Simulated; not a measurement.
# The cobalt atom (quartet): the correlation ladder, def2-SVPD

Aim: climb from Hartree-Fock through coupled cluster and multireference methods for the cobalt atom (quartet) at one geometry and basis, and see what each rung misses.

Method: def2-SVPD, core rule «outside noble gas», up to 9 orbitals frozen; program: unnamed code, Gaussian basis.

To be run: UHF; CCSD(T) on ROHF; CCSD(T) on UHF; CISD; CCSDT(Q) on ROHF; CCSDT(Q) on UHF; CISDTQ; CASSCF and MRCISD+Q, 9 electrons in 6 orbitals; CASSCF and MRCISD+Q(relaxed), 9 electrons in 6 orbitals; CASSCF and NEVPT4(SD), 9 electrons in 6 orbitals; CASSCF and NEVPT2, 9 electrons in 6 orbitals.

**1. The atom**

A free atom, in its lowest state of this spin that the program finds.

1 atom, charge 0, spin multiplicity 4.

In the tables R marks a restricted open-shell determinant and U an unrestricted one; 'valence' is the active space of 9 electrons in 6 orbitals; energies count from the table's Hartree-Fock row.

**2. UHF**

File in.yaml:

```yaml
crystal:
  periodic: [false, false, false]
  atoms:
    - {symbol: Co, position_ang: [0.000000, 0.000000, 0.000000]}
basis:
  gaussian: {orbitals: def2-SVPD}
magnetization: {spin_polarized: true, initial_magnetization: 3}
hamiltonian: {xc: hf}
output: {orbitals: {seedname: orbitals}}
```

Run with:

```sh
$ dft run in.yaml --threads 1 --pin off --events-out ev --progress --plain --max-ram 2393MiB
```

The log of the run:

```text
Functional definition: HF
  name "HF"
  cite "Fock, Z. Phys. 61, 126 (1930) doi:10.1007/BF01340294"
  parent pbe
  exchange = exact_x
  correlation = 0
257 factors; integrals over basis functions are off by at most 8.9e-5 eV
mean field evaluation 1: about -37579.7264 eV, gradient 2.7e1 eV
mean field evaluation 2: about -37579.7374 eV, gradient 2.7e1 eV
mean field evaluation 4: about -37581.9212 eV, gradient 1.7e0 eV
mean field evaluation 8: about -37581.9739 eV, gradient 5.1e-2 eV
mean field evaluation 16: about -37582.0759 eV, gradient 1.0e0 eV
mean field evaluation 32: about -37580.7039 eV, gradient 5.1e-1 eV
mean field evaluation 64: about -37579.4716 eV, gradient 2.4e1 eV
mean field evaluation 96: about -37584.6705 eV, gradient 1.2e-1 eV
mean field evaluation 128: about -37584.2745 eV, gradient 6.2e-1 eV
mean field evaluation 160: about -37580.5345 eV, gradient 1.5e1 eV
mean field evaluation 192: about -37584.5322 eV, gradient 1.0e0 eV
mean field evaluation 224: about -37578.9950 eV, gradient 2.9e1 eV
mean field evaluation 256: about -37581.4125 eV, gradient 6.6e-1 eV
mean field evaluation 288: about -37584.3289 eV, gradient 1.0e0 eV
mean field evaluation 320: about -37580.1629 eV, gradient 2.7e1 eV
mean field -37584.67108115 eV, -1381.2111864270 hartree, gradient 1.4e-5 eV, S^2 3.758739; 6 other end points of the search recorded, 0 dependent functions left out
reference -37584.67108115 eV, -1381.2111864270 hartree; 15, 12 occupied and 19, 22 virtual orbitals, 257 factors
Total energy: -37584.67108115 eV, -1381.2111864270 hartree
```

It took 0.63 s on 1 thread of Intel Xeon 6975P-C, shared host.

From the report: ⟨S²⟩ of the determinant 3.759 (pure quartet: 3.75).

**3. CCSD(T) on ROHF**

File in.yaml:

```yaml
crystal:
  periodic: [false, false, false]
  atoms:
    - {symbol: Co, position_ang: [0.000000, 0.000000, 0.000000]}
basis:
  gaussian: {orbitals: def2-SVPD}
magnetization: {spin_polarized: false, initial_magnetization: 3}
correlation: {method: ccsd_t, electrons: outside_noble_gas}
```

Launched as before.

The log of the run, shortened:

```text
Functional definition: HF
  name "HF"
  cite "Fock, Z. Phys. 61, 126 (1930) doi:10.1007/BF01340294"
  parent pbe
[...]
257 factors; integrals over basis functions are off by at most 8.9e-5 eV
[...]
mean field -37584.51316189 eV, -1381.2053830015 hartree, gradient 1.9e-6 eV, S^2 3.750000; 16 other end points of the search recorded, 0 dependent functions left out
[...]
determinant -37584.51316189 eV, -1381.2053830015 hartree, with singles and doubles -37588.81681942 eV, -1381.3635394984 hartree
determinant -37584.07531965 eV, -1381.1892925957 hartree, with singles and doubles -37588.58933568 eV, -1381.3551796254 hartree
determinant -37582.77348870 eV, -1381.1414511909 hartree, with singles and doubles -37587.53259148 eV, -1381.3163449921 hartree
determinant -37582.28028652 eV, -1381.1233263449 hartree, with singles and doubles -37587.19918587 eV, -1381.3040925620 hartree
determinant -37581.87788408 eV, -1381.1085383281 hartree, with singles and doubles -37586.94826477 eV, -1381.2948713816 hartree
determinant -37584.51316189 eV, -1381.2053830015 hartree, with singles and doubles -37588.81681033 eV, -1381.3635391645 hartree
determinant -37584.07531965 eV, -1381.1892925957 hartree, with singles and doubles -37588.60391759 eV, -1381.3557155007 hartree
9 core orbitals not correlated: weight in the atoms' cores, before any rotation towards them, 1.000 or more for the frozen orbitals, at most 0.000 for the correlated occupied ones
reference -37584.51316189 eV, -1381.2053830015 hartree; 6, 3 occupied and 19, 22 virtual orbitals, 257 factors
second order -3.90378698 eV of doubles, -0.02287575 eV of singles
cycle   1  -4.30364836 eV  change    7.7e-8 eV  update   1.2e-6
perturbative correction -0.10823860 eV, -0.0039776952 hartree
Total energy: -37588.92504886 eV, -1381.3675168569 hartree
```

Wall time 3 s (1 thread of Intel Xeon 6975P-C, shared host).

From the report: correlation -4.4119 eV; T1 0.016; largest double amplitude 0.10.

**4. CCSD(T) on UHF**

File in.yaml:

```yaml
crystal:
  periodic: [false, false, false]
  atoms:
    - {symbol: Co, position_ang: [0.000000, 0.000000, 0.000000]}
basis:
  gaussian: {orbitals: def2-SVPD}
magnetization: {spin_polarized: true, initial_magnetization: 3}
correlation: {method: ccsd_t, electrons: outside_noble_gas}
```

Launched as before.

The log of the run, shortened:

```text
Functional definition: HF
  name "HF"
  cite "Fock, Z. Phys. 61, 126 (1930) doi:10.1007/BF01340294"
  parent pbe
[...]
257 factors; integrals over basis functions are off by at most 8.9e-5 eV
[...]
mean field -37584.67108115 eV, -1381.2111864270 hartree, gradient 1.1e-6 eV, S^2 3.758739; 26 other end points of the search recorded, 0 dependent functions left out
determinant -37584.67108115 eV, -1381.2111864270 hartree, with singles and doubles -37588.92105671 eV, -1381.3673701484 hartree
determinant -37584.21723511 eV, -1381.1945078927 hartree, with singles and doubles -37588.66854854 eV, -1381.3580906443 hartree
determinant -37582.87366454 eV, -1381.1451325850 hartree, with singles and doubles -37587.57203956 eV, -1381.3177946825 hartree
determinant -37582.38968832 eV, -1381.1273467872 hartree, with singles and doubles -37587.29103470 eV, -1381.3074679444 hartree
[...]
determinant -37581.07147018 eV, -1381.0789031639 hartree, with singles and doubles -37585.89490741 eV, -1381.2561612127 hartree
determinant -37581.05931014 eV, -1381.0784562909 hartree, with singles and doubles -37585.90537707 eV, -1381.2565459658 hartree
determinant -37584.67108115 eV, -1381.2111864270 hartree, with singles and doubles -37588.92098994 eV, -1381.3673676946 hartree
determinant -37584.21723511 eV, -1381.1945078927 hartree, with singles and doubles -37588.68025736 eV, -1381.3585209353 hartree
9 core orbitals not correlated: weight in the atoms' cores, before any rotation towards them, 1.000 or more for the frozen orbitals, at most 0.000 for the correlated occupied ones
reference -37584.67108115 eV, -1381.2111864270 hartree; 6, 3 occupied and 19, 22 virtual orbitals, 257 factors
second order -3.88695582 eV of doubles, -0.00000000 eV of singles
cycle   1  -4.24990852 eV  change    2.8e-7 eV  update   1.3e-6
perturbative correction -0.10725843 eV, -0.0039416745 hartree
Total energy: -37589.02824809 eV, -1381.3713093589 hartree
```

Wall time 3.4 s (1 thread of Intel Xeon 6975P-C, shared host).

From the report: ⟨S²⟩ of the determinant 3.759 (pure quartet: 3.75); correlation -4.3572 eV; T1 0.012; largest double amplitude 0.10.

**5. CISD**

File in.yaml:

```yaml
crystal:
  periodic: [false, false, false]
  atoms:
    - {symbol: Co, position_ang: [0.000000, 0.000000, 0.000000]}
basis:
  gaussian: {orbitals: def2-SVPD}
magnetization: {spin_polarized: false, initial_magnetization: 3}
correlation: {active_space: {ras: {orbitals: [3, 3, 19], electrons: 9, max_holes: 2, max_particles: 2}, fixed_orbitals: true}}
```

The command is unchanged.

The log of the run, shortened:

```text
Functional definition: HF
  name "HF"
  cite "Fock, Z. Phys. 61, 126 (1930) doi:10.1007/BF01340294"
  parent pbe
[...]
257 factors; integrals over basis functions are off by at most 8.9e-5 eV
[...]
mean field -37584.51316189 eV, -1381.2053830015 hartree, gradient 1.6e-6 eV, S^2 3.750000; 14 other end points of the search recorded, 0 dependent functions left out
reference -37584.51316189 eV, -1381.2053830015 hartree; 15, 12 occupied and 19, 22 virtual orbitals, 257 factors
state -37588.58661854 eV, -1381.3550797724 hartree
Total energy: -37588.58661854 eV, -1381.3550797724 hartree
```

Run time: 2 s. Hardware: 1 thread of Intel Xeon 6975P-C, shared host.

From the report: 6,061 determinants.

**6. CCSDT(Q) on ROHF**

File in.yaml:

```yaml
crystal:
  periodic: [false, false, false]
  atoms:
    - {symbol: Co, position_ang: [0.000000, 0.000000, 0.000000]}
basis:
  gaussian: {orbitals: def2-SVPD}
magnetization: {spin_polarized: false, initial_magnetization: 3}
correlation: {method: ccsdt_q, electrons: outside_noble_gas}
```

Same command.

The log of the run, shortened:

```text
Functional definition: HF
  name "HF"
  cite "Fock, Z. Phys. 61, 126 (1930) doi:10.1007/BF01340294"
  parent pbe
[...]
349 factors; integrals over basis functions are off by at most 4.4e-8 eV
[...]
mean field -37584.51316401 eV, -1381.2053830795 hartree, gradient 2.5e-6 eV, S^2 3.750000; 16 other end points of the search recorded, 0 dependent functions left out
[...]
determinant -37584.51316401 eV, -1381.2053830795 hartree, with singles and doubles -37588.81683557 eV, -1381.3635400920 hartree
determinant -37584.07532170 eV, -1381.1892926712 hartree, with singles and doubles -37588.58935156 eV, -1381.3551802090 hartree
determinant -37582.77349049 eV, -1381.1414512568 hartree, with singles and doubles -37587.53260298 eV, -1381.3163454150 hartree
determinant -37582.28028723 eV, -1381.1233263713 hartree, with singles and doubles -37587.19919854 eV, -1381.3040930275 hartree
determinant -37581.87788457 eV, -1381.1085383462 hartree, with singles and doubles -37586.94827350 eV, -1381.2948717025 hartree
determinant -37584.51316401 eV, -1381.2053830795 hartree, with singles and doubles -37588.81682650 eV, -1381.3635397588 hartree
determinant -37584.07532170 eV, -1381.1892926712 hartree, with singles and doubles -37588.60393272 eV, -1381.3557160568 hartree
9 core orbitals not correlated: weight in the atoms' cores, before any rotation towards them, 1.000 or more for the frozen orbitals, at most 0.000 for the correlated occupied ones
reference -37584.51316401 eV, -1381.2053830795 hartree; 6, 3 occupied and 19, 22 virtual orbitals, 349 factors
second order -3.90380552 eV of doubles, -0.02287588 eV of singles
cycle   1  -4.10652136 eV  change   -1.8e-1 eV  update   7.5e-2
[...]
cycle  23  -4.41943060 eV  change    4.2e-8 eV  update   1.0e-6
perturbative correction 0.00820358 eV, 0.0003014760 hartree
Total energy: -37588.92439103 eV, -1381.3674926824 hartree
```

Wall time 6 s (1 thread of Intel Xeon 6975P-C, shared host).

From the report: correlation -4.4112 eV; T1 0.017; largest double amplitude 0.10.

**7. CCSDT(Q) on UHF**

File in.yaml:

```yaml
crystal:
  periodic: [false, false, false]
  atoms:
    - {symbol: Co, position_ang: [0.000000, 0.000000, 0.000000]}
basis:
  gaussian: {orbitals: def2-SVPD}
magnetization: {spin_polarized: true, initial_magnetization: 3}
correlation: {method: ccsdt_q, electrons: outside_noble_gas}
```

The command is unchanged.

The log of the run, shortened:

```text
Functional definition: HF
  name "HF"
  cite "Fock, Z. Phys. 61, 126 (1930) doi:10.1007/BF01340294"
  parent pbe
[...]
349 factors; integrals over basis functions are off by at most 4.4e-8 eV
[...]
mean field -37584.67108406 eV, -1381.2111865341 hartree, gradient 1.7e-6 eV, S^2 3.758739; 24 other end points of the search recorded, 0 dependent functions left out
determinant -37584.67108406 eV, -1381.2111865341 hartree, with singles and doubles -37588.92107362 eV, -1381.3673707697 hartree
determinant -37584.21723793 eV, -1381.1945079964 hartree, with singles and doubles -37588.66856282 eV, -1381.3580911691 hartree
determinant -37582.87366701 eV, -1381.1451326758 hartree, with singles and doubles -37587.57204923 eV, -1381.3177950376 hartree
determinant -37582.38968917 eV, -1381.1273468182 hartree, with singles and doubles -37587.29104729 eV, -1381.3074684070 hartree
[...]
determinant -37581.05932034 eV, -1381.0784566657 hartree, with singles and doubles -37585.90539047 eV, -1381.2565464582 hartree
determinant -37584.67108406 eV, -1381.2111865341 hartree, with singles and doubles -37588.92100641 eV, -1381.3673683000 hartree
determinant -37584.21723793 eV, -1381.1945079964 hartree, with singles and doubles -37588.68027366 eV, -1381.3585215345 hartree
9 core orbitals not correlated: weight in the atoms' cores, before any rotation towards them, 1.000 or more for the frozen orbitals, at most 0.000 for the correlated occupied ones
reference -37584.67108406 eV, -1381.2111865341 hartree; 6, 3 occupied and 19, 22 virtual orbitals, 349 factors
second order -3.88697409 eV of doubles, -0.00000000 eV of singles
cycle   1  -4.05647970 eV  change   -1.7e-1 eV  update   7.4e-2
[...]
cycle  21  -4.36494541 eV  change    3.5e-9 eV  update   1.1e-6
perturbative correction 0.00792778 eV, 0.0002913404 hartree
Total energy: -37589.02810169 eV, -1381.3713039787 hartree
```

Run time: 5.5 s. Hardware: 1 thread of Intel Xeon 6975P-C, shared host.

From the report: ⟨S²⟩ of the determinant 3.759 (pure quartet: 3.75); correlation -4.3570 eV; T1 0.013; largest double amplitude 0.10.

(Continued in part 2 of 2.)
